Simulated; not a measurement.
**C2H8GeO: one molecule under many settings**

How do the results and run time of C2H8GeO respond when the settings are drawn wide?

The runs use an electronic-structure code, Gaussian basis; the settings change from run to run.

### Step 1. The relaxed structure

The structure was relaxed beforehand with PBE0-D4 in a triple-zeta def2 set.

SMILES `CC[O][GeH3]`, 12 atoms, charge 0, spin multiplicity 1.

Atoms are counted from 1 here; the program's logs count them from 0.

Bond lengths: C1–C2 1.509 Å, C1–H5 1.092 Å, C1–H6 1.093 Å, C1–H7 1.092 Å, C2–O3 1.412 Å, C2–H8 1.101 Å, C2–H9 1.101 Å, O3–Ge4 1.779 Å, Ge4–H10 1.542 Å, Ge4–H11 1.531 Å, Ge4–H12 1.542 Å. Angles: C2–C1–H5 110.4°, C2–C1–H6 110.6°, C2–C1–H7 110.4°, H5–C1–H6 108.6°, H5–C1–H7 108.3°, H6–C1–H7 108.6°, C1–C2–O3 109.0°, C1–C2–H8 109.9°, C1–C2–H9 109.9°, O3–C2–H8 110.5°, O3–C2–H9 110.6°, H8–C2–H9 107.0°, C2–O3–Ge4 118.0°, O3–Ge4–H10 109.0°, O3–Ge4–H11 105.0°, O3–Ge4–H12 109.0°, H10–Ge4–H11 112.0°, H10–Ge4–H12 109.7° and more.

As a file:

```mol
C2H8GeO
  3D, bonds by distance, orders not assigned

 12 11  0  0  0  0  0  0  0  0999 V2000
   -1.1301    1.5652    0.2440 C   0  0
   -0.1185    0.4693    0.4744 C   0  0
   -0.0773   -0.3640   -0.6643 O   0  0
    1.0498   -1.7400   -0.6512 Ge  0  0
   -2.1201    1.1389    0.0703 H   0  0
   -1.1835    2.2268    1.1122 H   0  0
   -0.8553    2.1594   -0.6297 H   0  0
   -0.3926   -0.1114    1.3684 H   0  0
    0.8719    0.9089    0.6679 H   0  0
    2.4877   -1.2106   -0.4803 H   0  0
    0.8496   -2.4278   -2.0043 H   0  0
    0.6953   -2.6697    0.5265 H   0  0
  1  2  8  0
  2  3  8  0
  3  4  8  0
  1  5  8  0
  1  6  8  0
  1  7  8  0
  2  8  8  0
  2  9  8  0
  4 10  8  0
  4 11  8  0
  4 12  8  0
M  END
```

### Step 2. RPBE/aug-cc-pVDZ

This run has charge +1, multiplicity 2, restricted open-shell orbitals, high accuracy, the search for lower states set to off.

in.yaml

```yaml
crystal:
  periodic: [false, false, false]
  atoms:
    - {symbol: C, position_ang: [-1.130133, 1.565170, 0.244004]}
    - {symbol: C, position_ang: [-0.118528, 0.469332, 0.474448]}
    - {symbol: O, position_ang: [-0.077298, -0.364018, -0.664329]}
    - {symbol: Ge, position_ang: [1.049836, -1.740047, -0.651196]}
    - {symbol: H, position_ang: [-2.120129, 1.138913, 0.070270]}
    - {symbol: H, position_ang: [-1.183493, 2.226837, 1.112214]}
    - {symbol: H, position_ang: [-0.855255, 2.159368, -0.629693]}
    - {symbol: H, position_ang: [-0.392601, -0.111380, 1.368375]}
    - {symbol: H, position_ang: [0.871877, 0.908850, 0.667896]}
    - {symbol: H, position_ang: [2.487708, -1.210606, -0.480307]}
    - {symbol: H, position_ang: [0.849615, -2.427802, -2.004306]}
    - {symbol: H, position_ang: [0.695300, -2.669716, 0.526523]}
basis:
  gaussian: {orbitals: aug-cc-pVDZ}
total_charge: 1
magnetization: {spin_polarized: false, initial_magnetization: 1}
hamiltonian: {xc: {name: RPBE}}
accuracy: high
scf: {lower_state_search: off}
```

The run is started by

```
$ dft run in.yaml --threads 4 --pin off --events-out ev --progress --plain --max-ram 10444MiB
```

The log of the run:

```text
Functional definition: RPBE
  name "RPBE"
  cite "Hammer, Hansen & Nørskov, Phys. Rev. B 59, 7413 (1999) doi:10.1103/PhysRevB.59.7413"
  cite "Perdew, Burke & Ernzerhof, Phys. Rev. Lett. 77, 3865 (1996) doi:10.1103/PhysRevLett.77.3865"
  parameter kappa = 0.804
  parameter beta = 0.06672455060314922
  exchange = rpbe_x(kappa = kappa, mu = beta*pi^2/3)
  correlation = pbe_c(beta = beta)
these checks for a lower state are left out or cut short: stability, starts, cluster_reference, orbital_swaps, neighbouring_geometries, increment
3564 factors; integrals over basis functions are off by at most 4.4e-9 eV
mean field evaluation 1: about -60729.4564 eV, gradient 1.0e2 eV
mean field evaluation 2: about -60729.4532 eV, gradient 1.0e2 eV
mean field evaluation 4: about -60749.4811 eV, gradient 3.9e1 eV
mean field evaluation 8: about -60757.0513 eV, gradient 7.4e0 eV
mean field evaluation 16: about -60757.1882 eV, gradient 3.5e-2 eV
mean field evaluation 32: about -60757.1882 eV, gradient 8.6e-8 eV
mean field -60757.18815911 eV, -2232.7854821461 hartree, gradient 8.6e-8 eV, S^2 0.750000; 0 other end points of the search recorded, 0 dependent functions left out
reference -60757.18817037 eV, -2232.7854825597 hartree; 30, 29 occupied and 147, 148 virtual orbitals, 3564 factors
Total energy: -60757.18817037 eV, -2232.7854825597 hartree
Checks for a lower state left out: stability, starts, cluster_reference, orbital_swaps, neighbouring_geometries, increment
```

Wall time 12 s (4 threads of Arm Neoverse V1, shared host); peak memory 0.72 GiB.

### Step 3. BLYP/aug-pcseg-2

Set apart from the defaults: finite nuclei, a point charge of 0.50 e beside it, D3(BJ) dispersion.

Edit in.yaml of step 2 so:

```diff
@@ -16,7 +16,3 @@
 basis:
-  gaussian: {orbitals: aug-cc-pVDZ}
-total_charge: 1
-magnetization: {spin_polarized: false, initial_magnetization: 1}
-hamiltonian: {xc: {name: RPBE}}
-accuracy: high
-scf: {lower_state_search: off}
+  gaussian: {orbitals: aug-pcseg-2, nuclear_model: gaussian, point_charges: [{charge: 0.50, position_ang: [5.319, 0.152, 0.049]}]}
+hamiltonian: {xc: {name: BLYP}, dispersion: d3bj}
```

Launched as before.

The log of the run:

```text
Functional definition: BLYP
  name "BLYP"
  cite "Becke, Phys. Rev. A 38, 3098 (1988) doi:10.1103/PhysRevA.38.3098"
  cite "Lee, Yang & Parr, Phys. Rev. B 37, 785 (1988) doi:10.1103/PhysRevB.37.785"
  parameter beta = 0.0042
  parameter a = 0.04918
  parameter b = 0.132
  parameter c = 0.2533
  parameter d = 0.349
  exchange = b88_x(beta = beta)
  correlation = lyp_c(a = a, b = b, c = c, d = d)
1528 factors; their error is unknown
mean field evaluation 1: about -60757.0630 eV, gradient 8.6e1 eV
mean field evaluation 2: about -60609.7496 eV, gradient 2.3e2 eV
mean field evaluation 4: about -60771.7403 eV, gradient 2.3e1 eV
mean field evaluation 8: about -60772.6159 eV, gradient 1.7e-1 eV
mean field evaluation 16: about -60772.5583 eV, gradient 1.5e-4 eV
mean field -60772.55831665 eV, -2233.3503250175 hartree, gradient 4.8e-5 eV, S^2 0.000000; 0 other end points of the search recorded, 0 dependent functions left out
reference -60772.55878611 eV, -2233.3503422696 hartree; 30, 30 occupied and 351, 351 virtual orbitals, 1528 factors
Total energy: -60772.99454289 eV, -2233.3663560362 hartree
```

Wall time 6.5 s (4 threads of Arm Neoverse V1, shared host); peak memory 0.67 GiB.

### Step 4. HF/x2c-TZVPPall

Edit in.yaml of step 3 so:

```diff
@@ -16,3 +16,4 @@
 basis:
-  gaussian: {orbitals: aug-pcseg-2, nuclear_model: gaussian, point_charges: [{charge: 0.50, position_ang: [5.319, 0.152, 0.049]}]}
-hamiltonian: {xc: {name: BLYP}, dispersion: d3bj}
+  gaussian: {orbitals: x2c-TZVPPall}
+hamiltonian: {xc: {name: HF}}
+output: {forces: true}
```

The command is unchanged.

The log of the run, cut to the lines that bear on the results:

```text
Functional definition: HF
  name "HF"
  cite "Fock, Z. Phys. 61, 126 (1930) doi:10.1007/BF01340294"
  parent pbe
[...]
1601 factors; their error is unknown
[...]
mean field -61293.70239947 eV, -2252.5020168167 hartree, gradient 1.5e-5 eV, S^2 0.000000; 0 other end points of the search recorded, 0 dependent functions left out
[...]
reference -61293.70239947 eV, -2252.5020168167 hartree; 30, 30 occupied and 223, 223 virtual orbitals, 1601 factors
Total energy: -61293.70239947 eV, -2252.5020168167 hartree
Relativity: scalar
Atom 0 at    -1.130133     1.565170     0.244004 Å, force    -0.278396     0.311026    -0.049281 eV/Å
Atom 1 at    -0.118528     0.469332     0.474448 Å, force     0.187486    -0.229206     0.006828 eV/Å
Atom 2 at    -0.077298    -0.364018    -0.664329 Å, force     0.525012    -0.242976     0.585475 eV/Å
Atom 3 at     1.049836    -1.740047    -0.651196 Å, force    -0.276543     0.245800    -0.137324 eV/Å
Atom 4 at    -2.120129     1.138913     0.070270 Å, force     0.287305     0.132864     0.049336 eV/Å
Atom 5 at    -1.183493     2.226837     1.112214 Å, force     0.007419    -0.170103    -0.234688 eV/Å
Atom 6 at    -0.855255     2.159368    -0.629693 Å, force    -0.088176    -0.169850     0.256962 eV/Å
Atom 7 at    -0.392601    -0.111380     1.368375 Å, force     0.098345     0.191338    -0.356038 eV/Å
Atom 8 at     0.871877     0.908850     0.667896 Å, force    -0.361016    -0.179349    -0.101473 eV/Å
Atom 9 at     2.487708    -1.210606    -0.480307 Å, force    -0.198887    -0.066522    -0.026834 eV/Å
Atom 10 at     0.849615    -2.427802    -2.004306 Å, force     0.056191     0.047573     0.168990 eV/Å
Atom 11 at     0.695300    -2.669716     0.526523 Å, force     0.041261     0.129404    -0.161954 eV/Å
Dipole moment:     0.152798    -0.055060     0.193095 e Å
```

Run time: 3.9 s. Hardware: 4 threads of Arm Neoverse V1, shared host; peak memory 0.77 GiB.

Largest force 0.823 eV/Å, dipole 1.21 D.

### Step 5. HSE06/6-31G

Set apart from the defaults: coordinates scaled by 1.25.

in.yaml

```yaml
crystal:
  periodic: [false, false, false]
  atoms:
    - {symbol: C, position_ang: [-1.412666, 1.956463, 0.305005]}
    - {symbol: C, position_ang: [-0.148160, 0.586665, 0.593060]}
    - {symbol: O, position_ang: [-0.096622, -0.455023, -0.830411]}
    - {symbol: Ge, position_ang: [1.312295, -2.175059, -0.813995]}
    - {symbol: H, position_ang: [-2.650161, 1.423641, 0.087838]}
    - {symbol: H, position_ang: [-1.479366, 2.783547, 1.390267]}
    - {symbol: H, position_ang: [-1.069068, 2.699210, -0.787117]}
    - {symbol: H, position_ang: [-0.490751, -0.139225, 1.710469]}
    - {symbol: H, position_ang: [1.089847, 1.136062, 0.834870]}
    - {symbol: H, position_ang: [3.109635, -1.513257, -0.600383]}
    - {symbol: H, position_ang: [1.062019, -3.034753, -2.505382]}
    - {symbol: H, position_ang: [0.869125, -3.337145, 0.658154]}
basis:
  gaussian: {orbitals: 6-31G}
hamiltonian: {xc: {name: HSE06}}
```

The command is unchanged.

The log of the run, cut to the lines that bear on the results:

```text
Functional definition: HSE06
  name "HSE06"
  cite "Heyd, Scuseria & Ernzerhof, J. Chem. Phys. 118, 8207 (2003) doi:10.1063/1.1564060"
  cite "Krukau, Vydrov, Izmaylov & Scuseria, J. Chem. Phys. 125, 224106 (2006) doi:10.1063/1.2404663"
  cite "Heyd & Scuseria, J. Chem. Phys. 120, 7274 (2004) doi:10.1063/1.1668634"
  cite "Ernzerhof & Perdew, J. Chem. Phys. 109, 3313 (1998) doi:10.1063/1.476928"
  cite "Perdew, Burke & Ernzerhof, Phys. Rev. Lett. 77, 3865 (1996) doi:10.1103/PhysRevLett.77.3865"
  parent pbe
[...]
  # The whole range is PBE's own exchange, as in plane waves. The composition of these papers is wPBEh.
[...]
835 factors; integrals over basis functions are off by at most 3.2e-4 eV
130 factors; integrals over basis functions are off by at most 6.1e-7 eV
[...]
mean field -60737.01202637 eV, -2232.0440229438 hartree, gradient 1.6e-5 eV, S^2 0.000000; 0 other end points of the search recorded, 0 dependent functions left out
reference -60737.01206773 eV, -2232.0440244637 hartree; 30, 30 occupied and 42, 42 virtual orbitals, 835 factors
Total energy: -60737.01206773 eV, -2232.0440244637 hartree
```

Run time: 1.1 s. Hardware: 4 threads of Arm Neoverse V1, shared host.

### Step 6. PBE/cc-pVDZ

Options: atoms shaken by 0.15 Å, relativity set to scalar, the search for lower states set to light.

in.yaml

```yaml
crystal:
  periodic: [false, false, false]
  atoms:
    - {symbol: C, position_ang: [-1.269949, 1.704327, 0.400846]}
    - {symbol: C, position_ang: [0.188259, 0.431590, 0.483767]}
    - {symbol: O, position_ang: [0.082973, -0.249775, -0.611667]}
    - {symbol: Ge, position_ang: [0.929109, -1.930773, -0.855675]}
    - {symbol: H, position_ang: [-1.964815, 1.253459, -0.160684]}
    - {symbol: H, position_ang: [-1.376075, 2.120910, 1.244250]}
    - {symbol: H, position_ang: [-0.748554, 2.238587, -0.497657]}
    - {symbol: H, position_ang: [-0.576826, -0.082029, 1.287272]}
    - {symbol: H, position_ang: [1.123149, 0.675020, 0.476295]}
    - {symbol: H, position_ang: [2.434465, -1.095388, -0.707520]}
    - {symbol: H, position_ang: [0.854693, -2.269218, -2.012325]}
    - {symbol: H, position_ang: [0.606082, -2.610041, 0.338585]}
basis:
  gaussian: {orbitals: cc-pVDZ}
hamiltonian: {xc: {name: PBE}, pseudopotentials: {relativity: scalar}}
scf: {lower_state_search: light}
output: {forces: true}
```

The command is unchanged.

The log of the run, cut to the lines that bear on the results:

```text
Functional definition: PBE
  name "PBE"
  cite "Perdew, Burke & Ernzerhof, Phys. Rev. Lett. 77, 3865 (1996) doi:10.1103/PhysRevLett.77.3865"
  parent pbe
[...]
1334 factors; their error is unknown
[...]
mean field -61216.24531029 eV, -2249.6555212917 hartree, gradient 1.8e-5 eV, S^2 0.000000; 0 other end points of the search recorded, 0 dependent functions left out
[...]
reference -61216.24534892 eV, -2249.6555227113 hartree; 30, 30 occupied and 79, 79 virtual orbitals, 1334 factors
Total energy: -61216.24534892 eV, -2249.6555227113 hartree
Relativity: scalar
Atom 0 at    -1.269949     1.704327     0.400846 Å, force     8.361319    -2.007616    -7.902501 eV/Å
Atom 1 at     0.188259     0.431590     0.483767 Å, force   -11.500924    -0.845356     3.410569 eV/Å
Atom 2 at     0.082973    -0.249775    -0.611667 Å, force    -1.315938    -3.408955    -5.575323 eV/Å
Atom 3 at     0.929109    -1.930773    -0.855675 Å, force     3.210162     7.703455     9.506936 eV/Å
Atom 4 at    -1.964815     1.253459    -0.160684 Å, force    -3.574242    -2.743893    -1.461245 eV/Å
Atom 5 at    -1.376075     2.120910     1.244250 Å, force    -1.123445     3.796930     7.001490 eV/Å
Atom 6 at    -0.748554     2.238587    -0.497657 Å, force    -0.761992     0.553853     1.727101 eV/Å
Atom 7 at    -0.576826    -0.082029     1.287272 Å, force     3.004738     0.597159    -0.051652 eV/Å
Atom 8 at     1.123149     0.675020     0.476295 Å, force     6.544063     3.016198     2.183992 eV/Å
Atom 9 at     2.434465    -1.095388    -0.707520 Å, force    -1.073141    -1.512874    -0.024133 eV/Å
Atom 10 at     0.854693    -2.269218    -2.012325 Å, force    -1.198994    -3.412764   -10.893445 eV/Å
Atom 11 at     0.606082    -2.610041     0.338585 Å, force    -0.571605    -1.736138     2.078210 eV/Å
Dipole moment:     0.090977    -0.542839    -0.103035 e Å
```

It took 1.5 s on 4 threads of Arm Neoverse V1, shared host.

Largest force 12.650 eV/Å, dipole 2.69 D.

[end of part 1 of 2]
